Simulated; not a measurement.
# ScC+ (singlet): one geometry, many settings

What do other methods and options give for ScC+ (singlet) at this geometry, and how long do they take?

The runs use an electronic-structure code, Gaussian basis; the settings change from run to run.

13 further runs of the same task are left out: 4 for a known fault of the program, 4 that didn't finish, 5 set aside as unsound or not needed.

**1. The geometry**

The geometry is a PBE0/def2-TZVP stationary point (not a proven minimum).

2 atoms, charge 1, spin multiplicity 1.

Atoms are counted from 1 here; the program's logs count them from 0.

Bond lengths: Sc1–C2 1.714 Å.

As a file:

```xyz
2
charge 1, multiplicity 1
Sc    0.00000    0.00000    0.00000
C     0.00000    0.00000    1.71360
```

**2. CCSDT(Q)/B on RHF/6-31G**

The input, in.yaml:

```yaml
crystal:
  periodic: [false, false, false]
  atoms:
    - {symbol: Sc, position_ang: [0.000000, 0.000000, 0.000000]}
    - {symbol: C, position_ang: [0.000000, 0.000000, 1.713600]}
basis:
  gaussian: {orbitals: 6-31G}
total_charge: 1
magnetization: {spin_polarized: false}
correlation: {method: ccsdt_q_b, electrons: valence}
scf: {lower_state_search: full}
```

Command:

```console
> dft run in.yaml --threads 1 --pin off --events-out ev --progress --plain --max-ram 2393MiB
```

The log of the run:

```text
Functional definition: HF
  name "HF"
  cite "Fock, Z. Phys. 61, 126 (1930) doi:10.1007/BF01340294"
  parent pbe
  exchange = exact_x
  correlation = 0
836 factors; integrals over basis functions are off by at most 9.1e-8 eV
mean field evaluation 1: about -21680.1097 eV, gradient 5.3e1 eV
mean field evaluation 2: about -21680.1169 eV, gradient 5.3e1 eV
mean field evaluation 4: about -21689.9375 eV, gradient 4.0e0 eV
mean field evaluation 8: about -21689.9960 eV, gradient 1.6e-1 eV
mean field evaluation 16: about -21689.9829 eV, gradient 1.4e0 eV
mean field evaluation 32: about -21688.5910 eV, gradient 2.8e-1 eV
mean field evaluation 64: about -21689.8602 eV, gradient 2.7e0 eV
mean field evaluation 96: about -21680.6285 eV, gradient 7.5e-1 eV
mean field evaluation 128: about -21688.5912 eV, gradient 2.1e-1 eV
mean field evaluation 160: about -21682.8313 eV, gradient 1.6e-2 eV
mean field evaluation 192: about -21684.3342 eV, gradient 8.8e0 eV
mean field evaluation 224: about -21682.8314 eV, gradient 6.0e-4 eV
mean field evaluation 256: about -21681.9566 eV, gradient 1.8e-1 eV
mean field evaluation 288: about -21680.6346 eV, gradient 1.0e-2 eV
mean field evaluation 320: about -21685.0880 eV, gradient 1.2e1 eV
mean field evaluation 352: about -21680.1567 eV, gradient 1.7e-2 eV
mean field evaluation 384: about -21688.5768 eV, gradient 5.6e-1 eV
mean field evaluation 416: about -21682.5687 eV, gradient 1.8e1 eV
mean field evaluation 448: about -21689.9961 eV, gradient 4.3e-2 eV
mean field evaluation 480: about -21681.8919 eV, gradient 3.9e0 eV
mean field evaluation 512: about -21681.9568 eV, gradient 2.3e-4 eV
mean field -21689.99619567 eV, -797.0926581832 hartree, gradient 8.3e-6 eV, S^2 0.000000; 11 other end points of the search recorded, 0 dependent functions left out; unrestricted orbitals would lower it
determinant -21689.99619567 eV, -797.0926581832 hartree, with singles and doubles -21697.92748998 eV, -797.3841278732 hartree
determinant -21688.59177775 eV, -797.0410467768 hartree, with singles and doubles -21696.31726501 eV, -797.3249531970 hartree
determinant -21682.83135181 eV, -796.8293550280 hartree, with singles and doubles -21690.12235321 eV, -797.0972943875 hartree
6 core orbitals not correlated: weight in the atoms' cores, before any rotation towards them, 1.000 or more for the frozen orbitals, at most 0.000 for the correlated occupied ones
reference -21689.99619567 eV, -797.0926581832 hartree; 7, 7 occupied and 25, 25 virtual orbitals, 836 factors
second order -7.60070532 eV of doubles, -0.00000000 eV of singles
cycle   1  -7.46010789 eV  change    1.4e-1 eV  update   1.6e-1
cycle   2  -7.98923022 eV  change   -5.3e-1 eV  update   1.3e-1
cycle   3  -8.34802449 eV  change   -3.6e-1 eV  update   3.3e-2
cycle   4  -8.37968184 eV  change   -3.2e-2 eV  update   1.7e-2
cycle   5  -8.35870572 eV  change    2.1e-2 eV  update   7.7e-3
cycle   6  -8.36196117 eV  change   -3.3e-3 eV  update   5.0e-3
cycle   7  -8.37133759 eV  change   -9.4e-3 eV  update   3.4e-3
cycle   8  -8.37052205 eV  change    8.2e-4 eV  update   2.1e-3
cycle   9  -8.37084322 eV  change   -3.2e-4 eV  update   1.3e-3
cycle  10  -8.37068161 eV  change    1.6e-4 eV  update   6.5e-4
cycle  11  -8.37029423 eV  change    3.9e-4 eV  update   4.6e-4
cycle  12  -8.37101846 eV  change   -7.2e-4 eV  update   3.6e-4
cycle  13  -8.37073873 eV  change    2.8e-4 eV  update   2.5e-4
cycle  14  -8.37094911 eV  change   -2.1e-4 eV  update   1.6e-4
cycle  15  -8.37091030 eV  change    3.9e-5 eV  update   7.9e-5
cycle  16  -8.37093080 eV  change   -2.0e-5 eV  update   4.5e-5
cycle  17  -8.37092192 eV  change    8.9e-6 eV  update   2.4e-5
cycle  18  -8.37093690 eV  change   -1.5e-5 eV  update   1.0e-5
cycle  19  -8.37093679 eV  change    1.1e-7 eV  update   5.1e-6
cycle  20  -8.37093764 eV  change   -8.5e-7 eV  update   3.3e-6
cycle  21  -8.37094063 eV  change   -3.0e-6 eV  update   2.1e-6
cycle  22  -8.37093877 eV  change    1.9e-6 eV  update   1.2e-6
cycle  23  -8.37093934 eV  change   -5.7e-7 eV  update   7.5e-7
perturbative correction -0.04181663 eV, -0.0015367326 hartree
Total energy: -21698.40895163 eV, -797.4018212625 hartree
```

Wall time 9.5 s (1 thread of Arm Neoverse V1, shared host).

From the report: correlation -8.4128 eV; T1 0.022; largest double amplitude 0.09.

**3. NEVPT4(SD)(6,4)/def2-SVP**

The input, in.yaml:

```yaml
crystal:
  periodic: [false, false, false]
  atoms:
    - {symbol: Sc, position_ang: [0.000000, 0.000000, 0.000000]}
    - {symbol: C, position_ang: [0.000000, 0.000000, 1.713600]}
basis:
  gaussian: {orbitals: def2-SVP}
total_charge: 1
correlation: {method: fic_nevpt4_sd, electrons: outside_noble_gas, active_space: {window: {electrons: 6, orbitals: 4}}}
scf: {lower_state_search: off}
```

Launched as before.

The log of the run:

```text
Functional definition: HF
  name "HF"
  cite "Fock, Z. Phys. 61, 126 (1930) doi:10.1007/BF01340294"
  parent pbe
  exchange = exact_x
  correlation = 0
these checks for a lower state are left out or cut short: stability, starts, cluster_reference, orbital_swaps, neighbouring_geometries, increment
492 factors; integrals over basis functions are off by at most 1.1e-3 eV
mean field evaluation 1: about -21678.4908 eV, gradient 5.4e1 eV
mean field evaluation 2: about -21678.4967 eV, gradient 5.4e1 eV
mean field evaluation 4: about -21688.0540 eV, gradient 4.3e0 eV
mean field evaluation 8: about -21688.1309 eV, gradient 2.5e-1 eV
mean field -21688.13141796 eV, -797.0241288665 hartree, gradient 2.1e-6 eV, S^2 0.000000; 0 other end points of the search recorded, 0 dependent functions left out
reference -21688.13141796 eV, -797.0241288665 hartree; 13, 13 occupied and 32, 32 virtual orbitals, 492 factors
state -21689.12086529 eV, -797.0604903852 hartree
state -21689.12086529 eV, -797.0604903852 hartree; corrected -21693.05543743 eV, -797.2050832445 hartree
Total energy: -21693.05543743 eV, -797.2050832445 hartree
Checks for a lower state left out: stability, starts, cluster_reference, orbital_swaps, neighbouring_geometries, increment
```

It took 1.6 s on 1 thread of Arm Neoverse V1, shared host.

From the report: 10 determinants; active occupations 2.00, 2.00, 1.86, 0.14.

**4. CCSD(T) on RHF/cc-pVTZ**

The input, in.yaml:

```yaml
crystal:
  periodic: [false, false, false]
  atoms:
    - {symbol: Sc, position_ang: [0.000000, 0.000000, 0.000000]}
    - {symbol: C, position_ang: [0.000000, 0.000000, 1.713600]}
basis:
  gaussian: {orbitals: cc-pVTZ}
total_charge: 1
magnetization: {spin_polarized: false}
correlation: {method: ccsd_t, electrons: outside_noble_gas}
```

The command is unchanged.

The log of the run:

```text
Functional definition: HF
  name "HF"
  cite "Fock, Z. Phys. 61, 126 (1930) doi:10.1007/BF01340294"
  parent pbe
  exchange = exact_x
  correlation = 0
644 factors; integrals over basis functions are off by at most 5.0e-4 eV
mean field evaluation 1: about -21683.0512 eV, gradient 5.6e1 eV
mean field evaluation 2: about -21683.0549 eV, gradient 5.6e1 eV
mean field evaluation 4: about -21692.2733 eV, gradient 7.2e0 eV
mean field evaluation 8: about -21692.4060 eV, gradient 7.8e-1 eV
mean field evaluation 16: about -21680.0151 eV, gradient 7.4e1 eV
mean field evaluation 32: about -21687.6686 eV, gradient 2.4e1 eV
mean field evaluation 64: about -21691.3885 eV, gradient 1.5e0 eV
mean field evaluation 96: about -21692.3828 eV, gradient 2.2e0 eV
mean field evaluation 128: about -21691.1915 eV, gradient 2.6e0 eV
mean field evaluation 160: about -21682.2774 eV, gradient 3.6e1 eV
mean field evaluation 192: about -21690.9613 eV, gradient 5.5e0 eV
mean field evaluation 224: about -21685.5707 eV, gradient 3.4e-1 eV
mean field evaluation 256: about -21691.2690 eV, gradient 3.5e-4 eV
mean field evaluation 288: about -21685.1962 eV, gradient 3.7e-1 eV
mean field evaluation 320: about -21684.8715 eV, gradient 2.6e0 eV
mean field evaluation 352: about -21683.1922 eV, gradient 2.3e-3 eV
mean field evaluation 384: about -21683.2808 eV, gradient 1.3e-3 eV
mean field evaluation 416: about -21682.0797 eV, gradient 3.9e-1 eV
mean field evaluation 448: about -21682.0779 eV, gradient 1.6e-3 eV
mean field evaluation 480: about -21691.2649 eV, gradient 3.4e-1 eV
mean field evaluation 512: about -21691.2682 eV, gradient 1.0e-1 eV
mean field -21692.41002010 eV, -797.1813645949 hartree, gradient 4.9e-6 eV, S^2 0.000000; 12 other end points of the search recorded, 0 dependent functions left out; unrestricted orbitals would lower it
determinant -21692.41002010 eV, -797.1813645949 hartree, with singles and doubles -21698.17507478 eV, -797.3932264467 hartree
determinant -21691.26895017 eV, -797.1394310486 hartree, with singles and doubles -21696.82699802 eV, -797.3436855399 hartree
determinant -21685.19574359 eV, -796.9162448232 hartree, with singles and doubles -21689.75830332 eV, -797.0839158007 hartree
10 core orbitals not correlated: weight in the atoms' cores, before any rotation towards them, 0.992 or more for the frozen orbitals, at most 0.006 for the correlated occupied ones
reference -21692.41002010 eV, -797.1813645949 hartree; 3, 3 occupied and 85, 85 virtual orbitals, 644 factors
second order -5.50216472 eV of doubles, -0.00000000 eV of singles
cycle   1  -5.61195160 eV  change   -2.5e-1 eV  update   3.4e-2
cycle   2  -5.66349353 eV  change   -5.2e-2 eV  update   1.3e-2
cycle   3  -5.65642469 eV  change    7.1e-3 eV  update   8.6e-3
cycle   4  -5.65807391 eV  change   -1.6e-3 eV  update   3.3e-3
cycle   5  -5.65868199 eV  change   -6.1e-4 eV  update   1.3e-3
cycle   6  -5.65960526 eV  change   -9.2e-4 eV  update   7.2e-4
cycle   7  -5.65966518 eV  change   -6.0e-5 eV  update   3.7e-4
cycle   8  -5.65994730 eV  change   -2.8e-4 eV  update   1.4e-4
cycle   9  -5.65994456 eV  change    2.7e-6 eV  update   5.5e-5
cycle  10  -5.65991657 eV  change    2.8e-5 eV  update   3.2e-5
cycle  11  -5.65992598 eV  change   -9.4e-6 eV  update   1.9e-5
cycle  12  -5.65991565 eV  change    1.0e-5 eV  update   1.0e-5
cycle  13  -5.65992553 eV  change   -9.9e-6 eV  update   4.7e-6
cycle  14  -5.65992657 eV  change   -1.0e-6 eV  update   2.0e-6
perturbative correction -0.49929904 eV, -0.0183489012 hartree
Total energy: -21698.56924571 eV, -797.4077119613 hartree
```

Run time: 12 s. Hardware: 1 thread of Arm Neoverse V1, shared host; peak memory 0.25 GiB.

From the report: correlation -6.1592 eV; T1 0.036; largest double amplitude 0.05.

(Part 1 of 2 ends here.)
